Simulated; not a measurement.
# C₇H₉N: one molecule under many settings, part 2 of 2

Gaussian basis; the settings change from run to run.

**9. BLYP/aug-cc-pVDZ**

Options: atoms shaken by 0.03 Å, a point charge of 1.00 e beside it.

in.yaml reads:

```yaml
crystal:
  periodic: [false, false, false]
  atoms:
    - {symbol: N, position_ang: [0.565495, -2.412431, 2.155759]}
    - {symbol: C, position_ang: [0.815935, -1.481207, 1.459002]}
    - {symbol: C, position_ang: [1.114710, -0.251860, 0.647817]}
    - {symbol: C, position_ang: [1.123781, -0.598676, -0.776818]}
    - {symbol: C, position_ang: [0.227035, -0.329198, -1.584785]}
    - {symbol: C, position_ang: [-1.098057, 0.487919, -1.249669]}
    - {symbol: C, position_ang: [-1.274309, 0.505671, 0.275925]}
    - {symbol: C, position_ang: [0.099408, 0.839695, 1.041123]}
    - {symbol: H, position_ang: [2.115554, 0.103743, 0.987611]}
    - {symbol: H, position_ang: [2.003134, -1.151686, -1.117008]}
    - {symbol: H, position_ang: [0.273365, -0.591102, -2.656919]}
    - {symbol: H, position_ang: [-1.951806, -0.001567, -1.660087]}
    - {symbol: H, position_ang: [-0.993975, 1.489329, -1.625689]}
    - {symbol: H, position_ang: [-1.603795, -0.438322, 0.659748]}
    - {symbol: H, position_ang: [-2.010426, 1.272502, 0.579609]}
    - {symbol: H, position_ang: [-0.071548, 0.941857, 2.072806]}
    - {symbol: H, position_ang: [0.512571, 1.765107, 0.634839]}
basis:
  gaussian: {orbitals: aug-cc-pVDZ, point_charges: [{charge: 1.00, position_ang: [5.792, -0.126, -0.070]}]}
hamiltonian: {xc: {name: BLYP}}
output: {forces: true}
```

Run with:

```console
dft run in.yaml --threads 2 --pin off --events-out ev --progress --plain --max-ram 20480MiB --backend cpu
```

The program printed, cut to the lines that bear on the results:

```text
Functional definition: BLYP
  name "BLYP"
  cite "Becke, Phys. Rev. A 38, 3098 (1988) doi:10.1103/PhysRevA.38.3098"
  cite "Lee, Yang & Parr, Phys. Rev. B 37, 785 (1988) doi:10.1103/PhysRevB.37.785"
[...]
2410 factors; their error is unknown
[...]
mean field -8890.81070721 eV, -326.7312670821 hartree, gradient 3.3e-5 eV, S^2 0.000000; 0 other end points of the search recorded, 0 dependent functions left out
[...]
reference -8890.81129839 eV, -326.7312888075 hartree; 29, 29 occupied and 236, 236 virtual orbitals, 2410 factors
Total energy: -8890.81129839 eV, -326.7312888075 hartree
Atom 0 at     0.565495    -2.412431     2.155759 Å, force     0.381082     1.230926    -1.047330 eV/Å
Atom 1 at     0.815935    -1.481207     1.459002 Å, force     0.019212    -1.086709     1.051092 eV/Å
Atom 2 at     1.114710    -0.251860     0.647817 Å, force     0.040297    -0.326979     2.686051 eV/Å
[...]
Atom 7 at     0.099408     0.839695     1.041123 Å, force    -1.047566    -0.363619    -3.094240 eV/Å
Atom 8 at     2.115554     0.103743     0.987611 Å, force     0.074472    -0.146050    -0.069748 eV/Å
Atom 9 at     2.003134    -1.151686    -1.117008 Å, force     0.307346    -0.306978    -0.066271 eV/Å
Atom 10 at     0.273365    -0.591102    -2.656919 Å, force     0.249765    -0.145027     0.183487 eV/Å
Atom 11 at    -1.951806    -0.001567    -1.660087 Å, force    -0.916671    -0.467148    -0.906482 eV/Å
Atom 12 at    -0.993975     1.489329    -1.625689 Å, force    -0.027518     0.892823    -0.578804 eV/Å
Atom 13 at    -1.603795    -0.438322     0.659748 Å, force    -0.517149    -1.040304     0.230669 eV/Å
Atom 14 at    -2.010426     1.272502     0.579609 Å, force    -0.096715    -0.076447    -0.031671 eV/Å
Atom 15 at    -0.071548     0.941857     2.072806 Å, force    -0.097362     0.007720     1.833597 eV/Å
Atom 16 at     0.512571     1.765107     0.634839 Å, force     0.008294     0.612768    -0.015141 eV/Å
Dipole moment:    -0.360751     0.723932    -0.505030 e Å
```

It took 9 s on 2 threads of AMD EPYC 7R13, shared host; peak memory 0.51 GiB.

Largest force 9.771 eV/Å, dipole 4.58 D.

**10. B97/aug-cc-pVTZ**

in.yaml reads:

```yaml
crystal:
  periodic: [false, false, false]
  atoms:
    - {symbol: N, position_ang: [0.641059, -2.412398, 2.140252]}
    - {symbol: C, position_ang: [0.857104, -1.475487, 1.509129]}
    - {symbol: C, position_ang: [1.112342, -0.280065, 0.705982]}
    - {symbol: C, position_ang: [1.139446, -0.635964, -0.760448]}
    - {symbol: C, position_ang: [0.179248, -0.276396, -1.602501]}
    - {symbol: C, position_ang: [-1.053667, 0.467029, -1.201859]}
    - {symbol: C, position_ang: [-1.237916, 0.507455, 0.308110]}
    - {symbol: C, position_ang: [0.078216, 0.813016, 1.001637]}
    - {symbol: H, position_ang: [2.106006, 0.078061, 0.999941]}
    - {symbol: H, position_ang: [1.994273, -1.205542, -1.108825]}
    - {symbol: H, position_ang: [0.283770, -0.535588, -2.652330]}
    - {symbol: H, position_ang: [-1.924071, 0.006302, -1.679953]}
    - {symbol: H, position_ang: [-1.002699, 1.485906, -1.608903]}
    - {symbol: H, position_ang: [-1.609448, -0.461311, 0.658849]}
    - {symbol: H, position_ang: [-1.991009, 1.250769, 0.579627]}
    - {symbol: H, position_ang: [-0.055637, 0.914103, 2.080370]}
    - {symbol: H, position_ang: [0.482984, 1.760111, 0.630913]}
basis:
  gaussian: {orbitals: aug-cc-pVTZ}
hamiltonian: {xc: {name: B97}}
```

Run with:

```console
dft run in.yaml --threads 2 --pin off --events-out ev --progress --plain --max-ram 20480MiB --backend cuda --devices 0, --max-vram 18GiB
```

The program printed, cut to the lines that bear on the results:

```text
Functional definition: B97
  name "B97"
  cite "Becke, J. Chem. Phys. 107, 8554 (1997) doi:10.1063/1.475007"
[...]
      + integral(e_c_pw_opposite_spin*poly(b97_u_opposite, cos0, cos1, cos2))
2160 factors; their error is unknown
[...]
mean field -8895.00176737 eV, -326.8852857021 hartree, gradient 6.7e-5 eV, S^2 0.000000; 0 other end points of the search recorded, 0 dependent functions left out
reference -8895.00181497 eV, -326.8852874513 hartree; 29, 29 occupied and 546, 546 virtual orbitals, 2160 factors
Total energy: -8895.00181497 eV, -326.8852874513 hartree
```

Wall time 3.6 s (1 × H100 (card shared with other runs) with 2 threads of AMD EPYC 7R13, shared host); peak host memory 1.2 GiB.

**11. The runs in one table**

```
             level  charge  multiplicity               geometry  functions  energy (eV)   time
  wB97X-V/def2-SVP      -1             2  relaxed, point charge        157    -8881.553   23 s
B2GP-PLYP/def2-SVP       0             1                 shaken        157    -8875.954   11 s
  SVWN5/def2-TZVPD       0             1                relaxed        377    -8820.850  9.5 s
   BHLYP/def2-SVPD      -1             2                relaxed        232    -8881.663   42 s
     RPA/def2-TZVP       0             1  relaxed, point charge        302    -8881.179  2.6 s
     B97/def2-TZVP       1             2                relaxed        302    -8885.532   14 s
r2SCAN/aug-pcseg-2       0             1                relaxed        575    -8890.483   14 s
  BLYP/aug-cc-pVDZ       0             1   shaken, point charge        265    -8890.811    9 s
   B97/aug-cc-pVTZ       0             1                relaxed        575    -8895.002  3.6 s
```

**12. Outcome**

The summary covers parts 1 to 2.

```
                                         quantity                  value
                                             runs                      9
                                         quickest   RPA/def2-TZVP, 2.6 s
                                          slowest  BHLYP/def2-SVPD, 42 s
spread of total energies, same state and geometry                74.2 eV
                  dipole, same state and geometry         4.35 to 4.38 D
```

In words: BHLYP/def2-SVPD took 16 times as long as RPA/def2-TZVP. The jobs differ in tasks and options as well as level. The totals spread over 74 eV; they can't be compared across methods or bases. At the PBE0-D4/def2-TZVP geometry and in the same state, runs without warnings or point charges leave forces up to 1.17 eV/Å (SVWN5/def2-TZVPD).
